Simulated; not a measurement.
# MnAl6: structure and electronic properties, part 2 of 3

The task, for MnAl6: relax cell and atoms, see whether it has a gap, which orbitals make up the states near it and how charge is shared and compare with the cell as listed.

DFT PBEsol, scalar-relativistic, plane waves, PAW. The steps go on from the part before.

### Step 3. The relaxation

Contents of input.yaml:

```yaml
crystal:
  lattice:
    - [3.7313773884, -3.1920474463, 0.0]
    - [3.7313773884, 3.1920474463, 0.0]
    - [0.0, 0.0, 8.75733792]
  atoms:
    - { symbol: Mn, position: [0.45851624, 0.54148376, 0.75] }
    - { symbol: Mn, position: [0.54148376, 0.45851624, 0.25] }
    - { symbol: Al, position: [0.60370073, 0.0292023, 0.75] }
    - { symbol: Al, position: [0.39629927, 0.9707977, 0.25] }
    - { symbol: Al, position: [0.32678622, 0.32678622, 0.0] }
    - { symbol: Al, position: [0.67321378, 0.67321378, 0.5] }
    - { symbol: Al, position: [0.67321378, 0.67321378, 0.0] }
    - { symbol: Al, position: [0.32678622, 0.32678622, 0.5] }
    - { symbol: Al, position: [0.85817222, 0.14182778, 0.10044013] }
    - { symbol: Al, position: [0.14182778, 0.85817222, 0.60044013] }
    - { symbol: Al, position: [0.85817222, 0.14182778, 0.39955987] }
    - { symbol: Al, position: [0.14182778, 0.85817222, 0.89955987] }
    - { symbol: Al, position: [0.0292023, 0.60370073, 0.25] }
    - { symbol: Al, position: [0.9707977, 0.39629927, 0.75] }
basis:
  ecutwfc: 420
kpoints:
  mp_grid: { grid: [8, 8, 4] }
hamiltonian:
  xc: pbesol
scf:
  occupations: { method: gaussian, width: 0.1 }
output:
  forces: true
  stress: true
  eigenvalues: true
relax:
  adjacent_minimum: "off"
  f_tol: 0.005
  max_steps: 80
  cell: { stress_tol: 0.05 }
```

Run with:

```sh
> dft run input.yaml --threads 4 --pin off --max-ram 10240MiB --backend cpu --events-out ev --progress --plain --runs-dir out
```

Standard output:

```text
Warning: RAYON_NUM_THREADS=4 ignored (pool sized by the plan → 4); use --threads N
Engine: dft, x86_64-unknown-linux-gnu
Pseudopotentials: kind: paw
Pseudopotential: Mn, paw, valence charge 15, recommended cutoff 420 eV (normal), Mn.paw
Pseudopotential: Al, paw, valence charge 3, recommended cutoff 420 eV (normal), Al.paw
Functional definition: PBEsol
  exchange = pbesol_x
  correlation = pbesol_c
Crystal: 14 atoms, lattice volume = 208.613 Å³
Basis set: ecut = 420 eV, 4067 PW (Γ), exchange–correlation on 72×72×120 points (8 copies of the dense FFT grid, shifted against one another)
Bands: 47, of which v1, the nominal top of the filled ones, is band 33 counted from 1 (32 counted from 0)
Symmetry: 8 space group operations
Space group: Cmcm (ITA 63), of the structure as read, at distance tolerance 5.9e-5 Å
k-points: 63 of 256
Non-local potential: Mn, projectors of the file, l = 0: 3, l = 1: 2, l = 2: 3, l = 3: 1
Non-local potential: Al, projectors of the file, l = 0: 2, l = 1: 2, l = 2: 1
PAW form: soft (Blöchl's): semilocal exchange-correlation on the pseudo side does not see the compensation charge
PAW frozen core: Mn, regenerated for the run's functional, and the local potential with it (the file was generated under x = pbe(κ = 0.804, μ = 0.2195149727645171), c = pbe(β = 0.06672455060314922))
PAW frozen core: Al, regenerated for the run's functional, and the local potential with it (the file was generated under x = pbe(κ = 0.804, μ = 0.2195149727645171), c = pbe(β = 0.06672455060314922))
PAW one-centre angular grid: Mn, 590 points (default); XC on 64 Gauss nodes
PAW one-centre angular grid: Al, 110 points (default); XC on 64 Gauss nodes
Initial density: superposition of atomic densities (neutral atoms: chi_scale 0, normalization atom), corrected by the library's trained network
Initial wavefunctions: pseudopotential atomic-orbital guess
Functional: x = pbesol(κ = 0.804, μ = 0.12345679012345678), c = pbesol(β = 0.046)
SCF iter   1: F=—  HF=-14034.541629 eV  |F-HF|=—  |Δ(HF+E_count)|=         —  Δρ=1.68e-2  dr2=6.04e-1  ethr=1.77e-3  ⟨swp⟩=7.3  Hψ=13454  notcnv=0  defer=13
preconditioner: auto → Kerker (q_TF=auto, 2.252 Å⁻¹)  [metal: Δε(μ)=0.005 eV  Ē_g=6.054 eV  σ=0.100 eV  W_gap=0.03  n_scr=42 (ndim 8)  ℏωp=18.2 eV  f_vac=0.000  D(μ)=3.70/eV (n_scr^D=18)]
SCF iter   2: F=—  HF=-14034.507676 eV  |F-HF|=—  |Δ(HF+E_count)|=   3.40e-2  Δρ=7.73e-3  dr2=1.39e-1  ethr=9.15e-4  ⟨swp⟩=2.0  Hψ=3900  notcnv=0  defer=336
SCF iter   3: F=—  HF=-14034.498538 eV  |F-HF|=—  |Δ(HF+E_count)|=   9.14e-3  Δρ=6.81e-4  dr2=7.84e-4  ethr=2.11e-4  ⟨swp⟩=2.0  Hψ=3155  notcnv=0  defer=336
SCF iter   4: F=—  HF=-14034.498486 eV  |F-HF|=—  |Δ(HF+E_count)|=   5.17e-5  Δρ=1.68e-4  dr2=5.95e-5  ethr=1.19e-6  ⟨swp⟩=2.2  Hψ=3462  notcnv=0  defer=336
SCF iter   5: F=—  HF=-14034.498487 eV  |F-HF|=—  |Δ(HF+E_count)|=   1.48e-6  Δρ=8.63e-5  dr2=8.77e-6  ethr=9.02e-8  ⟨swp⟩=2.1  Hψ=4495  notcnv=0  defer=338
SCF iter   6: F=—  HF=-14034.498486 eV  |F-HF|=—  |Δ(HF+E_count)|=   1.89e-6  Δρ=8.75e-6  dr2=1.32e-7  ethr=1.33e-8  ⟨swp⟩=2.1  Hψ=3929  notcnv=0  defer=338
SCF iter   7: F=—  HF=-14034.498486 eV  |F-HF|=—  |Δ(HF+E_count)|=   1.94e-8  Δρ=1.03e-5  dr2=2.40e-7  ethr=1.52e-10  ⟨swp⟩=10.4  Hψ=13493  notcnv=0
SCF iter   8: F=-14034.498486 eV  HF=-14034.498486 eV  |F-HF|=3.17e-10  |Δ(HF+E_count)|=   1.57e-8  Δρ=6.20e-7  dr2=7.10e-10  ethr=1.52e-10  ⟨swp⟩=2.1  Hψ=8245  notcnv=0
SCF 1 converged in 8 iterations: F = -14034.498486 eV  dr2 = 7.10e-10
relax step   1: F+E_penalty+E_count = -14034.49848551 eV  Δ(F+E_penalty+E_count) = +0.000e0 eV  max|allowed force component| = 5.286e-2 eV/Å  Δτ_max = 0.0000 Å  P = +0.823 GPa  Ω = 208.613 Å³  (8 SCF iters, dr2 threshold 1.00e-7 eV, accepted)
Crystal: 14 atoms, lattice volume = 210.218 Å³
Basis set: ecut = 420 eV, 4119 PW (Γ), exchange–correlation on 72×72×120 points (8 copies of the dense FFT grid, shifted against one another)
Initial density: handed on by an earlier stage of this run
Initial wavefunctions: those handed on with the density
iter 1 solved again at ethr=1.26e-5 eV; its pass at ethr=3.10e-3 eV (dr2=8.32e-3 eV) is discarded
SCF iter   1: F=—  HF=-14034.504739 eV  |F-HF|=—  |Δ(HF+E_count)|=         —  Δρ=1.45e-3  dr2=8.26e-3  ethr=1.26e-5  ⟨swp⟩=2.1  Hψ=13076  notcnv=0
preconditioner: auto → Kerker (q_TF=auto, 2.249 Å⁻¹)  [metal: Δε(μ)=0.018 eV  Ē_g=6.007 eV  σ=0.100 eV  W_gap=0.10  n_scr=42 (ndim 8)  ℏωp=18.1 eV  f_vac=0.000  D(μ)=3.39/eV (n_scr^D=18)]
SCF iter   2: F=—  HF=-14034.504097 eV  |F-HF|=—  |Δ(HF+E_count)|=   6.42e-4  Δρ=7.59e-4  dr2=2.66e-3  ethr=1.25e-5  ⟨swp⟩=1.0  Hψ=2961  notcnv=0
SCF iter   3: F=—  HF=-14034.503752 eV  |F-HF|=—  |Δ(HF+E_count)|=   3.45e-4  Δρ=7.18e-5  dr2=1.79e-5  ethr=4.02e-6  ⟨swp⟩=1.0  Hψ=2961  notcnv=0
SCF iter   4: F=—  HF=-14034.503759 eV  |F-HF|=—  |Δ(HF+E_count)|=   7.07e-6  Δρ=4.31e-5  dr2=5.14e-6  ethr=2.71e-8  ⟨swp⟩=2.4  Hψ=4384  notcnv=0
iter 5 did not close the SCF: its close was put off for the readings that it lacked (scf_convergence_deferred on its scf_iter line)
SCF iter   5: F=-14034.503759 eV  HF=-14034.503759 eV  |F-HF|=1.65e-7  |Δ(HF+E_count)|=   4.28e-7  Δρ=1.08e-5  dr2=2.03e-7  ethr=7.79e-9  ⟨swp⟩=1.0  Hψ=2971  notcnv=0
SCF iter   6: F=-14034.503759 eV  HF=-14034.503759 eV  |F-HF|=1.62e-8  |Δ(HF+E_count)|=   5.18e-8  Δρ=2.28e-6  dr2=2.09e-8  ethr=3.07e-10  ⟨swp⟩=3.7  Hψ=10924  notcnv=0
SCF 2 converged in 6 iterations: F = -14034.503759 eV  dr2 = 2.09e-8
relax step   2: F+E_penalty+E_count = -14034.50375867 eV  Δ(F+E_penalty+E_count) = -5.273e-3 eV  max|allowed force component| = 1.975e-2 eV/Å  Δτ_max = 0.0112 Å  P = -0.005 GPa  Ω = 210.218 Å³  energy of the carried Pulay correction = -5.885e-4 eV  (6 SCF iters, dr2 threshold 1.40e-6 eV, accepted)
Crystal: 14 atoms, lattice volume = 210.174 Å³
iter 1 solved again at ethr=3.38e-7 eV; its pass at ethr=3.10e-3 eV (dr2=2.23e-4 eV) is discarded
SCF iter   1: F=—  HF=-14034.504058 eV  |F-HF|=—  |Δ(HF+E_count)|=         —  Δρ=2.56e-4  dr2=2.28e-4  ethr=3.38e-7  ⟨swp⟩=2.1  Hψ=13944  notcnv=0
preconditioner: auto → Kerker (q_TF=auto, 2.249 Å⁻¹)  [metal: Δε(μ)=0.029 eV  Ē_g=6.008 eV  σ=0.100 eV  W_gap=0.16  n_scr=42 (ndim 8)  ℏωp=18.1 eV  f_vac=0.000  D(μ)=3.36/eV (n_scr^D=18)]
SCF iter   2: F=—  HF=-14034.504035 eV  |F-HF|=—  |Δ(HF+E_count)|=   2.24e-5  Δρ=1.28e-4  dr2=6.84e-5  ethr=3.38e-7  ⟨swp⟩=1.0  Hψ=2961  notcnv=0
SCF iter   3: F=—  HF=-14034.504029 eV  |F-HF|=—  |Δ(HF+E_count)|=   6.31e-6  Δρ=1.41e-5  dr2=6.86e-7  ethr=1.04e-7  ⟨swp⟩=2.2  Hψ=4364  notcnv=0
SCF iter   4: F=—  HF=-14034.504039 eV  |F-HF|=—  |Δ(HF+E_count)|=   9.47e-6  Δρ=5.76e-6  dr2=7.43e-8  ethr=1.04e-9  ⟨swp⟩=2.2  Hψ=4290  notcnv=0
iter 5 did not close the SCF: its close was put off for the readings that it lacked (scf_convergence_deferred on its scf_iter line)
SCF iter   5: F=-14034.504038 eV  HF=-14034.504038 eV  |F-HF|=6.53e-10  |Δ(HF+E_count)|=   9.90e-9  Δρ=9.55e-7  dr2=1.26e-9  ethr=1.13e-10  ⟨swp⟩=1.7  Hψ=3782  notcnv=0
SCF iter   6: F=-14034.504038 eV  HF=-14034.504038 eV  |F-HF|=1.44e-10  |Δ(HF+E_count)|=  2.62e-10  Δρ=3.28e-7  dr2=2.02e-10  ethr=1.91e-12  ⟨swp⟩=1.9  Hψ=8922  notcnv=0
SCF 3 converged in 6 iterations: F = -14034.504038 eV  dr2 = 2.02e-10
relax step   3: F+E_penalty+E_count = -14034.50403850 eV  Δ(F+E_penalty+E_count) = -2.798e-4 eV  max|allowed force component| = 4.486e-3 eV/Å  Δτ_max = 0.0036 Å  P = -0.009 GPa  Ω = 210.174 Å³  energy of the carried Pulay correction = -5.723e-4 eV  (6 SCF iters, dr2 threshold 2.44e-8 eV, accepted)
Initial wavefunctions: pseudopotential atomic-orbital guess (no wavefunctions were taken with the density)
iter 1 solved again at ethr=3.89e-6 eV; its pass at ethr=3.10e-3 eV (dr2=2.57e-3 eV) is discarded
SCF iter   1: F=—  HF=-14034.504618 eV  |F-HF|=—  |Δ(HF+E_count)|=         —  Δρ=8.88e-6  dr2=5.11e-8  ethr=3.89e-6  ⟨swp⟩=2.2  Hψ=18416  notcnv=0
eigensolver tolerance schedule: the retry pair's looser diagonalisation over-reported the residual by 50216.11 of it (diagonalisation noise at an unbounded share of the residual, at the tolerance the schedule requests for it); recorded, not acted on — ethr = c·dr2/N_el stays at c = 1.0e-1
preconditioner: auto → Kerker (q_TF=auto, 2.249 Å⁻¹)  [metal: Δε(μ)=0.030 eV  Ē_g=6.009 eV  σ=0.100 eV  W_gap=0.17  n_scr=42 (ndim 8)  ℏωp=18.1 eV  f_vac=0.000  D(μ)=3.36/eV (n_scr^D=18)]
SCF iter   2: F=—  HF=-14034.504635 eV  |F-HF|=—  |Δ(HF+E_count)|=   1.70e-5  Δρ=4.04e-6  dr2=3.48e-9  ethr=7.74e-11  ⟨swp⟩=3.0  Hψ=6643  notcnv=0
SCF iter   3: F=—  HF=-14034.504635 eV  |F-HF|=—  |Δ(HF+E_count)|=  7.35e-10  Δρ=1.69e-6  dr2=7.26e-10  ethr=5.28e-12  ⟨swp⟩=1.0  Hψ=2963  notcnv=0
iter 4 did not close the SCF: its close was put off for the readings that it lacked (scf_convergence_deferred on its scf_iter line)
SCF iter   4: F=-14034.504635 eV  HF=-14034.504635 eV  |F-HF|=1.09e-10  |Δ(HF+E_count)|=  3.27e-10  Δρ=2.16e-7  dr2=1.25e-10  ethr=1.10e-12  ⟨swp⟩=2.0  Hψ=5046  notcnv=0
iter 5 did not close the SCF: its close was put off for the readings that it lacked (scf_convergence_deferred on its scf_iter line)
SCF iter   5: F=-14034.504635 eV  HF=-14034.504635 eV  |F-HF|=3.27e-11  |Δ(HF+E_count)|=  7.28e-12  Δρ=1.26e-7  dr2=3.90e-11  ethr=1.00e-12  ⟨swp⟩=1.0  Hψ=2961  notcnv=0
iter 6 did not close the SCF: its close was put off for the readings that it lacked (scf_convergence_deferred on its scf_iter line)
SCF iter   6: F=-14034.504635 eV  HF=-14034.504635 eV  |F-HF|=3.64e-12  |Δ(HF+E_count)|=    0.00e0  Δρ=4.54e-8  dr2=3.68e-12  ethr=1.00e-12  ⟨swp⟩=1.0  Hψ=2961  notcnv=0
iter 7 did not close the SCF: its close was put off for the readings that it lacked (scf_convergence_deferred on its scf_iter line)
SCF iter   7: F=-14034.504635 eV  HF=-14034.504635 eV  |F-HF|=3.64e-12  |Δ(HF+E_count)|=    0.00e0  Δρ=2.17e-8  dr2=9.23e-13  ethr=1.00e-12  ⟨swp⟩=1.0  Hψ=2961  notcnv=0
SCF iter   8: F=-14034.504635 eV  HF=-14034.504635 eV  |F-HF|=1.82e-12  |Δ(HF+E_count)|=    0.00e0  Δρ=4.49e-9  dr2=3.90e-14  ethr=1.00e-12  ⟨swp⟩=1.7  Hψ=6809  notcnv=0
SCF 4 converged in 8 iterations: F = -14034.504635 eV  dr2 = 3.90e-14
relax step   4: F+E_penalty+E_count = -14034.50463455 eV  Δ(F+E_penalty+E_count) = -5.961e-4 eV  max|allowed force component| = 4.452e-3 eV/Å  Δτ_max = 0.0000 Å  P = -0.003 GPa  Ω = 210.174 Å³  stress off target by 2.95e-2 GPa  SCF on the basis re-selected at this cell (its energy is not comparable with the rows above)  (8 SCF iters)
basis re-selected at this cell: Δ(F+E_penalty+E_count) = -5.961e-4 eV, ΔP = +0.006 GPa vs the last step (what re-selecting the basis moved, of the pressure what is left beyond the Pulay correction that the steps carried, after the strain that the cell walked since its last selection, with what the two solves' SCF thresholds leave and, on support functions, any second-order correction that the steps lacked; it is no measure of the basis error at this ecutwfc). This SCF's stress stands 2.95e-2 GPa from its target on what of the cell is left free (relax.cell.stress_tol is 5.00e-2 GPa) and its largest allowed force component is 4.45e-3 eV/Å (relax.f_tol is 5.00e-3 eV/Å): within both
SCF converged after 8 iterations
Free energy (F): -14034.504635 eV
Harris-Foulkes:  -14034.504635 eV  (|F-HF|=1.82e-12)
Internal energy: -14034.487835 eV  (E = F + TS)
E sigma→0 (E₀):  -14034.496235 eV
Entropy (-TS):   -0.016799 eV (-1.200 meV/atom)
Fermi energy:    9.343804 eV
--- Per-component energies (eV) ---
  E_band       = -448.766999
  E_kinetic    = 909.539653
  E_local      = -6234.875567  (includes V_loc(G=0)·N_el)
  E_nonlocal   = 604.868226
  E_hartree    = 2781.802965
  E_xc         = -707.831238
  E_vxc        = -652.167850  (∫ρ·V_xc dr)
  E_paw        = -7997.655084  (= ΣΔE_a)
  E_vpaw       = -639.737361  (= ΣTr[D̂ρ^β])
  E_aug_tail   = -0.000049  (compensation charges beyond the density's cutoff)
  E_ewald      = -3390.905710
  E_core_change = 0.568969  (= ΣΔE_core)
  E_smearing   = -0.016799  (= −TS)
  E_closure    = -0.000000  (closes the sum)
  Σ components = -14034.504635   (vs F -14034.504635, Δ=0.00e0)
--- Forces (eV/Å), atoms counted from 1 ---
  atom   1  Mn     0.00000000    -0.00445185     0.00000000
  atom   2  Mn     0.00000000     0.00445185    -0.00000000
  atom   3  Al     0.00104947    -0.00159121     0.00000000
  atom   4  Al    -0.00104947     0.00159121    -0.00000000
  atom   5  Al    -0.00129681    -0.00000000     0.00000000
  atom   6  Al     0.00129681    -0.00000000     0.00000000
  atom   7  Al     0.00129681     0.00000000    -0.00000000
  atom   8  Al    -0.00129681     0.00000000    -0.00000000
  atom   9  Al    -0.00000000    -0.00228373    -0.00427154
  atom  10  Al    -0.00000000     0.00228373    -0.00427154
  atom  11  Al    -0.00000000    -0.00228373     0.00427154
  atom  12  Al     0.00000000     0.00228373     0.00427154
  atom  13  Al     0.00104947     0.00159121     0.00000000
  atom  14  Al    -0.00104947    -0.00159121    -0.00000000
  max |Σ_I F_I| component: 9.54e-18 eV/Å
--- Stress (GPa, compression-positive) ---
       -0.011560       0.000000      -0.000000
        0.000000       0.029484      -0.000000
       -0.000000      -0.000000      -0.027862
  P = ⅓ Tr σ = -0.0033 GPa (-0.033 kbar)
--- Band table (eV; the first three rows and the last of 63) ---
  k-point 0: bands = ["-68.8838", "-68.8838", "-37.8273", "-37.8273", "-37.7966", "-37.7965", "-37.7929", "-37.7923", "-1.6352", "0.1543", "0.4167", "4.0544", "4.1184", "4.3938", "4.6255", "5.4365", "5.5041", "5.6581", "5.6749", "5.6872", "6.1002", "6.1570", "6.3391", "6.3575", "6.8124", "7.1671", "7.9513", "7.9761", "8.0051", "8.1741", "8.4978", "8.5171", "8.8864", "9.3183", "9.8379", "10.2200", "10.4737", "10.6177", "11.0892", "11.2047", "11.2435", "12.2168", "12.3028", "12.3681", "12.4404", "12.5675", "12.9857"]
  k-point 1: bands = ["-68.8838", "-68.8838", "-37.8273", "-37.8273", "-37.7966", "-37.7965", "-37.7928", "-37.7924", "-1.5138", "-0.5546", "1.3421", "3.8350", "4.1567", "4.4750", "4.5611", "4.7101", "5.0508", "5.2981", "5.3031", "5.4606", "6.6666", "6.6921", "6.7875", "7.1264", "7.1765", "7.3626", "7.8058", "7.9267", "8.0544", "8.2519", "8.4027", "8.5972", "8.9627", "9.0195", "9.8889", "10.2972", "10.4247", "10.6100", "10.9564", "11.0180", "11.0190", "11.0350", "11.3893", "12.3176", "12.5971", "12.7405", "12.9817"]
  k-point 2: bands = ["-68.8838", "-68.8838", "-37.8273", "-37.8273", "-37.7965", "-37.7965", "-37.7926", "-37.7926", "-1.1514", "-1.1514", "2.5735", "2.5735", "4.4349", "4.4349", "4.7263", "4.7263", "4.8809", "4.8809", "5.0537", "5.0537", "7.1678", "7.1678", "7.2372", "7.2372", "7.3823", "7.3823", "8.0548", "8.0548", "8.0802", "8.0802", "8.6009", "8.6009", "8.7483", "8.7483", "10.2499", "10.2499", "10.4415", "10.4415", "10.7513", "10.7513", "10.7993", "10.7993", "11.2842", "11.2842", "12.5310", "12.5310", "13.7233"]
  k-point 62: bands = ["-68.8838", "-68.8838", "-37.8275", "-37.8275", "-37.7968", "-37.7968", "-37.7926", "-37.7926", "1.3466", "1.3466", "1.4197", "1.4197", "2.3541", "2.3541", "2.4966", "2.4966", "4.8541", "4.8541", "5.0081", "5.0081", "5.6979", "5.6979", "6.1782", "6.1782", "8.0225", "8.0225", "8.3895", "8.3895", "8.8467", "8.8467", "8.9483", "8.9483", "9.3609", "9.3609", "12.4159", "12.4159", "12.4745", "12.4745", "12.7664", "12.7664", "13.0104", "13.0104", "13.1655", "13.1655", "13.1683", "13.1683", "13.4509"]
--- Relaxed structure (3 steps of the walk, 3 accepted, 1 SCFs on fresh bases) ---
  F+E_penalty+E_count = -14034.50463455 eV   max|allowed force component| = 4.452e-3 eV/Å   (the final SCF, on the basis selected at the relaxed cell)
  cell:  # Å, volume = 210.1737 Å³
    - [3.7437830499344944, -3.2058954234714783, -7.345600788841235e-19]
    - [3.7437830499344944, 3.2058954234714783, 7.345600788841302e-19]
    - [7.96264008846597e-33, 2.015255393771355e-18, 8.755649800355796]
  atoms:
    - { symbol: Mn, position: [0.4572668119021883, 0.5427331880978119, 0.75] }
    - { symbol: Mn, position: [0.5427331880978119, 0.4572668119021883, 0.25] }
    - { symbol: Al, position: [0.6035784162448048, 0.030965656601856628, 0.75] }
    - { symbol: Al, position: [0.39642158375519543, 0.9690343433981436, 0.25] }
    - { symbol: Al, position: [0.32688932358155354, 0.32688932358155354, 4.4216069442485725e-22] }
    - { symbol: Al, position: [0.6731106764184467, 0.6731106764184467, 0.5] }
    - { symbol: Al, position: [0.6731106764184467, 0.6731106764184467, 4.421606944247166e-22] }
    - { symbol: Al, position: [0.32688932358155354, 0.32688932358155354, 0.5] }
    - { symbol: Al, position: [0.8585223490723997, 0.1414776509276005, 0.1001839686299999] }
    - { symbol: Al, position: [0.1414776509276005, 0.8585223490723997, 0.6001839686299998] }
    - { symbol: Al, position: [0.8585223490723997, 0.1414776509276005, 0.3998160313700001] }
    - { symbol: Al, position: [0.1414776509276005, 0.8585223490723997, 0.8998160313700002] }
    - { symbol: Al, position: [0.030965656601856628, 0.6035784162448048, 0.25] }
    - { symbol: Al, position: [0.9690343433981436, 0.39642158375519543, 0.75] }
```

Run time: 20 s. Hardware: 4 threads of Oxide Virtual Turin-like (Zen 5), shared host; peak memory 0.97 GiB.

Step by step:

```
step  E - E(step 1) (eV/cell)  largest force component (eV/Å)  pressure (GPa)  volume (Å³)
   1                   0.0000                          0.0529            0.82       208.61
   2                  -0.0053                          0.0198           -0.01       210.22
   3                  -0.0056                          0.0045           -0.01       210.17
   4                  -0.0061                          0.0045            0.00       210.17
```

Step 1 is the start. Step 4 repeats the geometry before it on a plane-wave basis chosen anew for that cell, so its energy need not be comparable with the rows above.

Lengths and angles in the start's conventional setting:

|  | before | after | change |
| --- | --- | --- | --- |
| a (Å) | 7.463 | 7.488 | +0.3 % |
| b (Å) | 6.384 | 6.412 | +0.4 % |
| c (Å) | 8.757 | 8.756 | 0.0 % |
| volume (Å³/atom) | 14.90 | 15.01 | +0.7 % |
| shortest distance (Å) | 2.409 | 2.413 | +0.1 % |
| space group (0.01 Å) | Cmcm | Cmcm | same |

Forces and stress were held to the start's 8 operations: a distortion of lower symmetry was not tested.

(Continued in part 3 of 3.)
